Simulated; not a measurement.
# Cu (P-3m1): test of the smearing width, by script

How much does the smearing width move the energy of Cu (P-3m1)? The task is a test of the smearing width, for Cu (P-3m1).

Computed with an electronic-structure code, driven from Python. Level of theory: DFT PBEsol, plane waves, PAW.

### 1 The structure

The structure is trigonal, space group P-3m1 (No. 164). Conventional cell: a = 2.504 Å, b = 2.504 Å, c = 24.576 Å, α = 90.00°, β = 90.00°, γ = 120.00°. Around Cu (site symmetry 3m) lie 12 Cu at 2.50 to 2.52 Å. Around Cu (site symmetry 3m) lie 9 Cu at 2.50 to 2.52 Å.

The script holds or builds the structure itself.

### 2 The script

Input file cu_smear.py:

```python
"""Smearing width test for Cu."""

import warnings

import dft as az

SETTINGS = {
    "xc": "PBEsol",
    "kgrid": (10, 10, 1),
    "tolerance": 1e-10,
}

warnings.simplefilter("ignore", az.DeckWarning)

crystal = (
    az.Lattice.of([2.503658, 0.0, 0.0], [-1.251829, 2.168232, 0.0], [0.0, 0.0, 24.575589])
    .atom("Cu", [0.0, 0.0, 0.373764])
    .atom("Cu", [2 / 3, 1 / 3, 0.289614])
    .atom("Cu", [1 / 3, 2 / 3, 0.457991])
    .atom("Cu", [0.0, 0.0, 0.626236])
    .atom("Cu", [2 / 3, 1 / 3, 0.542009])
    .atom("Cu", [1 / 3, 2 / 3, 0.710386])
)

model = (
    crystal.calculation()
    .functional(SETTINGS["xc"])
    .pseudopotentials("paw")
    .basis(17 * az.Ha)
    .kpoints(*SETTINGS["kgrid"])
    .scf(tolerance=SETTINGS["tolerance"])
    .forces()  # minus the gradient of the free energy
    .stress()  # GPa
)

rows = []
for value in [0.5, 0.3, 0.2, 0.1]:
    summary = model.occupations("methfessel_paxton", width=value).run(threads=1, pin="off").report
    rows.append((value, summary["free_energy_ev"] / len(summary["lattice"]["sites"]), summary["n_iterations"], sum(summary["stress_gpa"][i][i] for i in range(3)) / 3, max(abs(f) for row in summary["forces_ev_ang"] for f in row), summary["n_kpoints"]))

print("  width (eV)   F/atom (eV)    iterations       P (GPa)  max component (eV/A)      k-points")
for row in rows:
    print(f"{str(row[0]):>12s}  {row[1]:12.5f}  {row[2]:12d}  {row[3]:12.3f}  {row[4]:20.4f}  {row[5]:12d}")

# the last row is the reference
for row in rows[:-1]:
    shift = 1000 * (row[1] - rows[-1][1])
    print(f"{row[0]}: {shift:+.2f} meV/atom" + ("  (within 1 meV)" if abs(shift) < 1 else ""))
```

### 3 The run

The run is started by

```console
python cu_smear.py
```

Log:

```text
  width (eV)   F/atom (eV)    iterations       P (GPa)  max component (eV/A)      k-points
         0.5   -6588.57901            13        -0.687                0.0705            14
         0.3   -6588.57593            12        -0.663                0.0657            14
         0.2   -6588.57495            13        -0.649                0.0639            14
         0.1   -6588.57458            15        -0.643                0.0637            14
0.5: -4.43 meV/atom
0.3: -1.34 meV/atom
0.2: -0.37 meV/atom  (within 1 meV)
```

Run time: 38 s. Hardware: 1 thread of Arm Neoverse V2, shared host; peak memory 0.48 GiB.

### 4 What each run gave

One row for each of the 4 runs:

```csv
run,width (eV),energy from run 4 (meV/atom),the same at zero width (meV/atom),pressure (GPa),SCF cycles,CPU time (s)
1,0.5,-4.43,-2.41,-0.69,13,9.7
2,0.3,-1.34,-0.54,-0.66,12,9
3,0.2,-0.37,-0.19,-0.65,13,8.9
4,0.1,0.00,0.00,-0.64,15,10
```

Energies are free energies F = E - TS of the smeared occupations. 

### 5 Summary of results

| quantity | value |
| --- | --- |
| runs compared | 4 |
| last run but one, from the last | -0.37 meV/atom |
| within 5 meV/atom of the last run from | 0.5 |

**Reading.** Going from 0.1 to 0.5 eV changes F by -4.4 meV an atom. This scheme is built to cancel the term in the square of the width, so the shifts stay small and are partly the mesh's error. The pressure moves from -0.64 to -0.69 GPa. What to keep in mind:
- Spin is left out of this run.
- The cell holds layers, chains or clusters in vacuum, no bulk phase; its stress is averaged over the vacuum too and scales with the cell's height.
- The mesh is modest for a metal, so energies can be off by several to tens of meV an atom and pressures by half a GPa or more; differences at equal mesh fare better.
- The narrowest width needs the finest mesh, so the last row is no converged reference.
- Pressure is positive in compression.
